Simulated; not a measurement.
**AsH₃ with SbH₃: superposition error and deformation**

Aim: split the binding of a pair into the counterpoise interaction, the basis-set superposition error and the cost of deforming the fragments.

Program: an electronic-structure code, Gaussian basis. Level of theory: PBE0-D4 structures, single points in def2-TZVPPD. These are calculated values, not measurements.

Levels: PBE-D4, revPBE-D4, BLYP-D4, r2SCAN-D4, B97M-V, PBE0-D4, B3LYP-D4, HSE06-D4, wB97X-V, wB97M-V, B2PLYP, Hartree-Fock, MP2, CCSD, CCSD(T).

Correlated methods freeze the cores. Filled d shells of the heavier atoms are correlated. Core potentials replace the inner electrons past krypton, and spin-orbit coupling is left out. B3LYP uses VWN-RPA correlation. B2PLYP carries no dispersion term here.

129 further runs of the same task are left out: 129 set aside as unsound or not needed. Runs told in other sessions of the task aren't counted.

## Step 1: The starting structure

The relaxed pair: 8 atoms, charge 0, spin multiplicity 1.

Atoms are counted from 1 here; the program's logs count them from 0.

Bond lengths: As1–H2 1.521 Å, As1–H3 1.520 Å, As1–H4 1.520 Å, Sb5–H6 1.706 Å, Sb5–H7 1.712 Å, Sb5–H8 1.705 Å. Angles: H2–As1–H3 92.6°, H2–As1–H4 92.6°, H3–As1–H4 92.4°, H6–Sb5–H7 91.6°, H6–Sb5–H8 91.8°, H7–Sb5–H8 91.6°.

As a file:

```
atom     x (Å)     y (Å)     z (Å)
 As1  -0.27547  -0.23051  -1.74979
  H2  -1.19151  -0.49994  -2.93401
  H3   0.27762   1.03781  -2.37921
  H4   0.84065  -1.08266  -2.33168
 Sb5   0.66559   0.22823   1.92568
  H6  -0.68088   1.26626   1.78609
  H7   0.70203   0.42513   3.62624
  H8  -0.33804  -1.14441   2.05668
```

Atoms 1 to 4 are fragment A (AsH₃), the rest fragment B (SbH₃). From earlier runs, pair energy (eV) and counterpoise interaction (kcal/mol):

```
   method       E(pair)  interaction
   PBE-D4  -67466.27569        -1.98
revPBE-D4  -67472.69966        -1.62
  BLYP-D4  -67475.71621        -1.60
r2SCAN-D4  -67478.05578        -1.17
   B97M-V  -67464.75309        -1.42
  PBE0-D4  -67468.50774        -1.84
 B3LYP-D4  -67479.82384        -1.68
 HSE06-D4  -67468.46765        -1.86
  wB97X-V  -67469.69924        -1.40
  wB97M-V  -67470.61067        -1.45
   B2PLYP  -67459.76149        -0.28
      MP2  -67418.23952        -1.37
  CCSD(T)  -67419.52276        -0.92
```

First each fragment is run alone in its own basis, frozen in the shape it has in the pair (a, b).

## Step 2: PBE-D4/def2-TZVPPD

Contents of a/in.yaml:

```yaml
crystal:
  periodic: [false, false, false]
  atoms:
    - {symbol: As, position_ang: [-0.275473, -0.230512, -1.749790]}
    - {symbol: H, position_ang: [-1.191505, -0.499941, -2.934011]}
    - {symbol: H, position_ang: [0.277624, 1.037806, -2.379207]}
    - {symbol: H, position_ang: [0.840646, -1.082661, -2.331678]}
basis:
  gaussian: {orbitals: "def2-TZVPPD.json"}
hamiltonian: {xc: pbe, dispersion: d4}
```

Contents of b/in.yaml:

```yaml
crystal:
  periodic: [false, false, false]
  atoms:
    - {symbol: Sb, position_ang: [0.665592, 0.228229, 1.925678]}
    - {symbol: H, position_ang: [-0.680879, 1.266258, 1.786087]}
    - {symbol: H, position_ang: [0.702034, 0.425129, 3.626244]}
    - {symbol: H, position_ang: [-0.338040, -1.144410, 2.056678]}
basis:
  gaussian: {orbitals: "def2-TZVPPD.json"}
hamiltonian: {xc: pbe, dispersion: d4}
```

The basis file named in the input lies beside it (Basis Set Exchange, JSON).

The same command starts each run, in its folder.

Launch:

```sh
$ dft run in.yaml --threads 4 --pin off --events-out ev --progress --plain --max-ram 9574MiB
```

Log of a:

```text
Functional definition: PBE
  name "PBE"
  cite "Perdew, Burke & Ernzerhof, Phys. Rev. Lett. 77, 3865 (1996) doi:10.1103/PhysRevLett.77.3865"
  parent pbe
  parameter kappa = 0.804
  parameter beta = 0.06672455060314922
  exchange = pbe_x(kappa = kappa, mu = beta*pi^2/3)
  correlation = pbe_c(beta = beta)
584 factors; their error is unknown
mean field evaluation 1: about -60879.8823 eV, gradient 1.8e1 eV
mean field evaluation 2: about -60880.2276 eV, gradient 1.4e1 eV
mean field evaluation 4: about -60880.5263 eV, gradient 6.5e-1 eV
mean field evaluation 8: about -60880.5184 eV, gradient 8.0e-3 eV
mean field -60880.51838168 eV, -2237.3177842291 hartree, gradient 3.6e-5 eV, S^2 0.000000; 0 other end points of the search recorded, 0 dependent functions left out
reference -60880.51841118 eV, -2237.3177853135 hartree; 18, 18 occupied and 87, 87 virtual orbitals, 584 factors
Total energy: -60880.55161852 eV, -2237.3190056607 hartree
```

Log of b (excerpt; [...] marks lines left out):

```text
[... 4 set-up lines as earlier in the session ...]
[...]
590 factors; their error is unknown
[...]
mean field -6585.59033584 eV, -242.0159809686 hartree, gradient 1.2e-5 eV, S^2 0.000000; 0 other end points of the search recorded, 0 dependent functions left out
reference -6585.59037223 eV, -242.0159823059 hartree; 13, 13 occupied and 94, 94 virtual orbitals, 590 factors
Total energy: -6585.63220888 eV, -242.0175197744 hartree
```

They took 0.35 s (a), 0.4 s (b) on 4 threads of Arm Neoverse V1, shared host; peak memory 0.44 GiB.

## Step 3: r2SCAN-D4/def2-TZVPPD

The same edit goes into each in.yaml of step 2 (a, b):

```diff
-hamiltonian: {xc: pbe, dispersion: d4}
+hamiltonian: {xc: r2scan, dispersion: d4}
```

The same command starts each run, in its folder.

Launch:

```sh
$ dft run in.yaml --threads 4 --pin off --events-out ev --progress --plain --max-ram 9574MiB
```

Output in a (excerpt; [...] marks lines left out):

```text
Functional definition: r2SCAN
  name "r2SCAN"
  cite "Furness, Kaplan, Ning, Perdew & Sun, J. Phys. Chem. Lett. 11, 8208 (2020) doi:10.1021/acs.jpclett.0c02405"
  cite "Furness, Kaplan, Ning, Perdew & Sun, J. Phys. Chem. Lett. 11, 9248 (2020) doi:10.1021/acs.jpclett.0c03077"
  parent r2scan
[...]
584 factors; their error is unknown
[...]
mean field -60889.56755050 eV, -2237.6503350495 hartree, gradient 3.6e-5 eV, S^2 0.000000; 0 other end points of the search recorded, 0 dependent functions left out
reference -60889.56755868 eV, -2237.6503353504 hartree; 18, 18 occupied and 87, 87 virtual orbitals, 584 factors
Total energy: -60889.57480165 eV, -2237.6506015244 hartree
```

Log of b (excerpt; [...] marks lines left out):

```text
[... 5 set-up lines as earlier in the session ...]
[...]
590 factors; their error is unknown
[...]
mean field -6588.41635957 eV, -242.1198354251 hartree, gradient 2.4e-5 eV, S^2 0.000000; 0 other end points of the search recorded, 0 dependent functions left out
reference -6588.41637062 eV, -242.1198358311 hartree; 13, 13 occupied and 94, 94 virtual orbitals, 590 factors
Total energy: -6588.42528430 eV, -242.1201634028 hartree
```

Times: 0.85 s (a), 0.85 s (b) on 4 threads of Arm Neoverse V1, shared host; peak memory 0.44 GiB.

## Step 4: PBE0-D4/def2-TZVPPD

Each input of step 3 (a, b) changes in the same lines:

```diff
-hamiltonian: {xc: r2scan, dispersion: d4}
+hamiltonian: {xc: pbe0, dispersion: d4}
+output: {orbitals: {seedname: orbitals}}
```

The same command starts each run, in its folder.

Launch:

```sh
$ dft run in.yaml --threads 4 --pin off --events-out ev --progress --plain --max-ram 9574MiB
```

Output in a (excerpt; [...] marks lines left out):

```text
Functional definition: PBE0
  name "PBE0"
  cite "Adamo & Barone, J. Chem. Phys. 110, 6158 (1999) doi:10.1063/1.478522"
[... 2 set-up lines as earlier in the session ...]
[...]
614 factors; their error is unknown
[...]
mean field -60882.37585148 eV, -2237.3860449854 hartree, gradient 4.4e-5 eV, S^2 0.000000; 0 other end points of the search recorded, 0 dependent functions left out
reference -60882.37587444 eV, -2237.3860458289 hartree; 18, 18 occupied and 87, 87 virtual orbitals, 614 factors
Total energy: -60882.40294574 eV, -2237.3870406809 hartree
```

Output in b (excerpt; [...] marks lines left out):

```text
[... 5 set-up lines as earlier in the session ...]
[...]
660 factors; their error is unknown
[...]
mean field -6585.98541118 eV, -242.0304997195 hartree, gradient 6.0e-5 eV, S^2 0.000000; 0 other end points of the search recorded, 0 dependent functions left out
reference -6585.98543793 eV, -242.0305007025 hartree; 13, 13 occupied and 94, 94 virtual orbitals, 660 factors
Total energy: -6586.01977432 eV, -242.0317625417 hartree
```

They took 0.45 s (a), 0.45 s (b) on 4 threads of Arm Neoverse V1, shared host; peak memory 0.44 GiB.

## Step 5: B3LYP-D4/def2-TZVPPD

The same edit goes into each in.yaml of step 4 (a, b):

```diff
-hamiltonian: {xc: pbe0, dispersion: d4}
-output: {orbitals: {seedname: orbitals}}
+hamiltonian: {xc: {name: B3LYP}, dispersion: d4}
```

One command serves all of them, each in its own folder.

Launch:

```sh
$ dft run in.yaml --threads 4 --pin off --events-out ev --progress --plain --max-ram 9574MiB
```

Log of a (excerpt; [...] marks lines left out):

```text
Functional definition: B3LYP
  name "B3LYP"
  cite "Stephens, Devlin, Chabalowski & Frisch, J. Phys. Chem. 98, 11623 (1994) doi:10.1021/j100096a001"
  cite "Becke, Phys. Rev. A 38, 3098 (1988) doi:10.1103/PhysRevA.38.3098"
  cite "Lee, Yang & Parr, Phys. Rev. B 37, 785 (1988) doi:10.1103/PhysRevB.37.785"
  cite "Vosko, Wilk & Nusair, Can. J. Phys. 58, 1200 (1980) doi:10.1139/p80-159"
[...]
609 factors; their error is unknown
[...]
mean field -60891.23685324 eV, -2237.7116807939 hartree, gradient 4.6e-5 eV, S^2 0.000000; 0 other end points of the search recorded, 0 dependent functions left out
reference -60891.23704556 eV, -2237.7116878615 hartree; 18, 18 occupied and 87, 87 virtual orbitals, 609 factors
Total energy: -60891.29134206 eV, -2237.7136832211 hartree
```

Log of b (excerpt; [...] marks lines left out):

```text
[... 6 set-up lines as earlier in the session ...]
[...]
660 factors; their error is unknown
[...]
mean field -6588.38564089 eV, -242.1187065347 hartree, gradient 7.1e-5 eV, S^2 0.000000; 0 other end points of the search recorded, 0 dependent functions left out
reference -6588.38584960 eV, -242.1187142046 hartree; 13, 13 occupied and 94, 94 virtual orbitals, 660 factors
Total energy: -6588.45468439 eV, -242.1212438364 hartree
```

Times: 0.5 s (a), 0.5 s (b) on 4 threads of Arm Neoverse V1, shared host; peak memory 0.44 GiB.

## Step 6: wB97X-V/def2-TZVPPD

Each input of step 5 (a, b) changes in the same lines:

```diff
-hamiltonian: {xc: {name: B3LYP}, dispersion: d4}
+hamiltonian: {xc: {name: wB97X-V}}
```

Each run has its own folder and the same command.

Launch:

```sh
$ dft run in.yaml --threads 4 --pin off --events-out ev --progress --plain --max-ram 9574MiB
```

a printed (excerpt; [...] marks lines left out):

```text
Functional definition: wB97X-V
  name "wB97X-V"
  cite "Mardirossian & Head-Gordon, Phys. Chem. Chem. Phys. 16, 9904 (2014) doi:10.1039/C3CP54374A"
  cite "Becke, J. Chem. Phys. 107, 8554 (1997) doi:10.1063/1.475007"
  cite "Vydrov & Van Voorhis, J. Chem. Phys. 133, 244103 (2010) doi:10.1063/1.3521275"
[...]
      + integral(e_c_pw_opposite_spin*poly(b97_u_opposite, cos0, cos1)) + vv10(b, c)
602 factors; their error is unknown
155 factors; integrals over basis functions are off by at most 1.7e-5 eV
[...]
mean field -60884.24037488 eV, -2237.4545649566 hartree, gradient 3.6e-5 eV, S^2 0.000000; 0 other end points of the search recorded, 0 dependent functions left out
reference -60884.24037346 eV, -2237.4545649043 hartree; 18, 18 occupied and 87, 87 virtual orbitals, 602 factors
Total energy: -60884.24037346 eV, -2237.4545649043 hartree
```

Log of b (excerpt; [...] marks lines left out):

```text
[... 5 set-up lines as earlier in the session ...]
[...]
      + integral(e_c_pw_opposite_spin*poly(b97_u_opposite, cos0, cos1)) + vv10(b, c)
647 factors; their error is unknown
188 factors; integrals over basis functions are off by at most 2.2e-5 eV
[...]
mean field -6585.39310285 eV, -242.0087327900 hartree, gradient 1.9e-5 eV, S^2 0.000000; 0 other end points of the search recorded, 0 dependent functions left out
reference -6585.39310106 eV, -242.0087327244 hartree; 13, 13 occupied and 94, 94 virtual orbitals, 647 factors
Total energy: -6585.39310106 eV, -242.0087327244 hartree
```

They took 1.2 s (a), 1.4 s (b) on 4 threads of Arm Neoverse V1, shared host; peak memory 0.44 GiB.

## Step 7: wB97M-V/def2-TZVPPD

The same edit goes into each in.yaml of step 6 (a, b):

```diff
-hamiltonian: {xc: {name: wB97X-V}}
+hamiltonian: {xc: {name: wB97M-V}}
```

The same command starts each run, in its folder.

Launch:

```sh
$ dft run in.yaml --threads 4 --pin off --events-out ev --progress --plain --max-ram 9574MiB
```

a printed (excerpt; [...] marks lines left out):

```text
Functional definition: wB97M-V
  name "wB97M-V"
  cite "Mardirossian & Head-Gordon, J. Chem. Phys. 144, 214110 (2016) doi:10.1063/1.4952647"
[... 2 set-up lines as earlier in the session ...]
  # Of w^i u^j: cxij and so on, Table III.
[...]
  gx(w, u) = 1 - cx + cx01*u + cx10*w
[...]
      + integral(e_c_pw_mod_opposite_spin*gos(b97_w_opposite, b97_u_opposite)) + vv10(b, c)
595 factors; their error is unknown
155 factors; integrals over basis functions are off by at most 1.7e-5 eV
[...]
mean field -60886.06703063 eV, -2237.5216933170 hartree, gradient 3.8e-5 eV, S^2 0.000000; 0 other end points of the search recorded, 0 dependent functions left out
reference -60886.06706565 eV, -2237.5216946040 hartree; 18, 18 occupied and 87, 87 virtual orbitals, 595 factors
Total energy: -60886.06706565 eV, -2237.5216946040 hartree
```

Log of b (excerpt; [...] marks lines left out):

```text
[... 5 set-up lines as earlier in the session ...]
  # Of w^i u^j: cxij and so on, Table III.
[...]
  gx(w, u) = 1 - cx + cx01*u + cx10*w
[...]
      + integral(e_c_pw_mod_opposite_spin*gos(b97_w_opposite, b97_u_opposite)) + vv10(b, c)
640 factors; their error is unknown
188 factors; integrals over basis functions are off by at most 2.2e-5 eV
[...]
mean field -6584.47407402 eV, -241.9749591032 hartree, gradient 3.0e-5 eV, S^2 0.000000; 0 other end points of the search recorded, 0 dependent functions left out
reference -6584.47411838 eV, -241.9749607337 hartree; 13, 13 occupied and 94, 94 virtual orbitals, 640 factors
Total energy: -6584.47411838 eV, -241.9749607337 hartree
```

Wall times: 1.4 s (a), 1.6 s (b) on 4 threads of Arm Neoverse V1, shared host; peak memory 0.44 GiB.

## Step 8: B2PLYP/def2-TZVPPD

Each input of step 7 (a, b) changes in the same lines:

```diff
-hamiltonian: {xc: {name: wB97M-V}}
+hamiltonian: {xc: {name: B2PLYP}}
```

The same command starts each run, in its folder.

Launch:

```sh
$ dft run in.yaml --threads 4 --pin off --events-out ev --progress --plain --max-ram 9574MiB
```

Output in a (excerpt; [...] marks lines left out):

```text
Functional definition: B2PLYP
  name "B2PLYP"
  cite "Grimme, J. Chem. Phys. 124, 034108 (2006) doi:10.1063/1.2148954"
[... 2 set-up lines as earlier in the session ...]
[...]
602 factors; integrals over basis functions are off by at most 6.1e-4 eV
[...]
mean field -60877.06520791 eV, -2237.1908824337 hartree, gradient 3.5e-6 eV, S^2 0.000000; 0 other end points of the search recorded, 0 dependent functions left out
9 core orbitals not correlated: weight in the atoms' cores, before any rotation towards them, 1.000 or more for the frozen orbitals, at most 0.000 for the correlated occupied ones
reference -60877.06533301 eV, -2237.1908870310 hartree; 9, 9 occupied and 87, 87 virtual orbitals, 602 factors
second order -9.50049739 eV of doubles, -0.00000000 eV of singles
Total energy: -60879.63046730 eV, -2237.2851539777 hartree
```

b printed (excerpt; [...] marks lines left out):

```text
[... 5 set-up lines as earlier in the session ...]
[...]
765 factors; integrals over basis functions are off by at most 9.8e-4 eV
[...]
mean field -6576.87583637 eV, -241.6957290200 hartree, gradient 1.0e-6 eV, S^2 0.000000; 0 other end points of the search recorded, 0 dependent functions left out
4 core orbitals not correlated: weight in the atoms' cores, before any rotation towards them, 1.000 or more for the frozen orbitals, at most 0.000 for the correlated occupied ones
reference -6576.87596712 eV, -241.6957338250 hartree; 9, 9 occupied and 94, 94 virtual orbitals, 765 factors
second order -11.96771254 eV of doubles, -0.00000000 eV of singles
Total energy: -6580.10724951 eV, -241.8144812624 hartree
```

Wall times: 0.75 s (a), 0.85 s (b) on 4 threads of Arm Neoverse V1, shared host; peak memory 0.44 GiB.

## Step 9: BLYP-D4/def2-TZVPPD

The same edit goes into each in.yaml of step 8 (a, b):

```diff
-hamiltonian: {xc: {name: B2PLYP}}
+hamiltonian: {xc: {name: BLYP}, dispersion: d4}
```

The same command starts each run, in its folder.

Launch:

```sh
$ dft run in.yaml --threads 4 --pin off --events-out ev --progress --plain --max-ram 9574MiB
```

Log of a (excerpt; [...] marks lines left out):

```text
Functional definition: BLYP
  name "BLYP"
[... 2 set-up lines as earlier in the session ...]
[...]
584 factors; their error is unknown
[...]
mean field -60891.03017027 eV, -2237.7040853348 hartree, gradient 6.1e-6 eV, S^2 0.000000; 0 other end points of the search recorded, 0 dependent functions left out
reference -60891.03041919 eV, -2237.7040944823 hartree; 18, 18 occupied and 87, 87 virtual orbitals, 584 factors
Total energy: -60891.10803544 eV, -2237.7069468271 hartree
```

b printed (excerpt; [...] marks lines left out):

```text
[... 4 set-up lines as earlier in the session ...]
[...]
590 factors; their error is unknown
[...]
mean field -6584.43664276 eV, -241.9735835299 hartree, gradient 3.0e-5 eV, S^2 0.000000; 0 other end points of the search recorded, 0 dependent functions left out
reference -6584.43692531 eV, -241.9735939136 hartree; 13, 13 occupied and 94, 94 virtual orbitals, 590 factors
Total energy: -6584.53306829 eV, -241.9771271029 hartree
```

Times: 0.45 s (a), 0.5 s (b) on 4 threads of Arm Neoverse V1, shared host; peak memory 0.44 GiB.

## Step 10: revPBE-D4/def2-TZVPPD

The same edit goes into each in.yaml of step 9 (a, b):

```diff
-hamiltonian: {xc: {name: BLYP}, dispersion: d4}
+hamiltonian: {xc: {name: revPBE}, dispersion: d4}
```

One command serves all of them, each in its own folder.

Launch:

```sh
$ dft run in.yaml --threads 4 --pin off --events-out ev --progress --plain --max-ram 9574MiB
```

a printed (excerpt; [...] marks lines left out):

```text
Functional definition: revPBE
  name "revPBE"
  cite "Zhang & Yang, Phys. Rev. Lett. 80, 890 (1998) doi:10.1103/PhysRevLett.80.890"
[... 1 set-up line as earlier in the session ...]
[...]
584 factors; their error is unknown
[...]
mean field -60885.09808009 eV, -2237.4860850415 hartree, gradient 1.5e-5 eV, S^2 0.000000; 0 other end points of the search recorded, 0 dependent functions left out
reference -60885.09811650 eV, -2237.4860863798 hartree; 18, 18 occupied and 87, 87 virtual orbitals, 584 factors
Total energy: -60885.21925427 eV, -2237.4905381104 hartree
```

Log of b (excerpt; [...] marks lines left out):

```text
[... 4 set-up lines as earlier in the session ...]
[...]
590 factors; their error is unknown
[...]
mean field -6587.26584076 eV, -242.0775546387 hartree, gradient 2.8e-5 eV, S^2 0.000000; 0 other end points of the search recorded, 0 dependent functions left out
reference -6587.26588710 eV, -242.0775563418 hartree; 13, 13 occupied and 94, 94 virtual orbitals, 590 factors
Total energy: -6587.40366993 eV, -242.0826197675 hartree
```

Wall times: 0.4 s (a), 0.4 s (b) on 4 threads of Arm Neoverse V1, shared host; peak memory 0.44 GiB.

## Step 11: B97M-V/def2-TZVPPD

Each input of step 10 (a, b) changes in the same lines:

```diff
-hamiltonian: {xc: {name: revPBE}, dispersion: d4}
+hamiltonian: {xc: {name: B97M-V}}
```

Each run has its own folder and the same command.

Launch:

```sh
$ dft run in.yaml --threads 4 --pin off --events-out ev --progress --plain --max-ram 9574MiB
```

Output in a (excerpt; [...] marks lines left out):

```text
Functional definition: B97M-V
  name "B97M-V"
  cite "Mardirossian & Head-Gordon, J. Chem. Phys. 142, 074111 (2015) doi:10.1063/1.4907719"
[... 2 set-up lines as earlier in the session ...]
  # Of w^i u^j: cxij and so on, Table III.
[...]
  gx(w, u) = cx00 + cx01*u + cx02*u^2 + (cx10 + cx11*u)*w
[...]
  gos(w, u) = cos00 + cos01*u + cos03*u^3 + cos10*w + cos32*w^3*u^2
[...]
      + integral(e_c_pw_mod_opposite_spin*gos(b97_w_opposite, b97_u_opposite)) + vv10(b, c)
584 factors; their error is unknown
[...]
mean field -60878.68970002 eV, -2237.2505814179 hartree, gradient 3.6e-5 eV, S^2 0.000000; 0 other end points of the search recorded, 0 dependent functions left out
reference -60878.68974243 eV, -2237.2505829762 hartree; 18, 18 occupied and 87, 87 virtual orbitals, 584 factors
Total energy: -60878.68974243 eV, -2237.2505829762 hartree
```

Output in b (excerpt; [...] marks lines left out):

```text
[... 5 set-up lines as earlier in the session ...]
  # Of w^i u^j: cxij and so on, Table III.
[...]
  gx(w, u) = cx00 + cx01*u + cx02*u^2 + (cx10 + cx11*u)*w
[...]
  gos(w, u) = cos00 + cos01*u + cos03*u^3 + cos10*w + cos32*w^3*u^2
[...]
      + integral(e_c_pw_mod_opposite_spin*gos(b97_w_opposite, b97_u_opposite)) + vv10(b, c)
590 factors; their error is unknown
[...]
mean field -6585.99698072 eV, -242.0309248922 hartree, gradient 1.1e-5 eV, S^2 0.000000; 0 other end points of the search recorded, 0 dependent functions left out
reference -6585.99703352 eV, -242.0309268329 hartree; 13, 13 occupied and 94, 94 virtual orbitals, 590 factors
Total energy: -6585.99703352 eV, -242.0309268329 hartree
```

Wall times: 1.4 s (a), 1.6 s (b) on 4 threads of Arm Neoverse V1, shared host; peak memory 0.44 GiB.

[end of part 1 of 3]
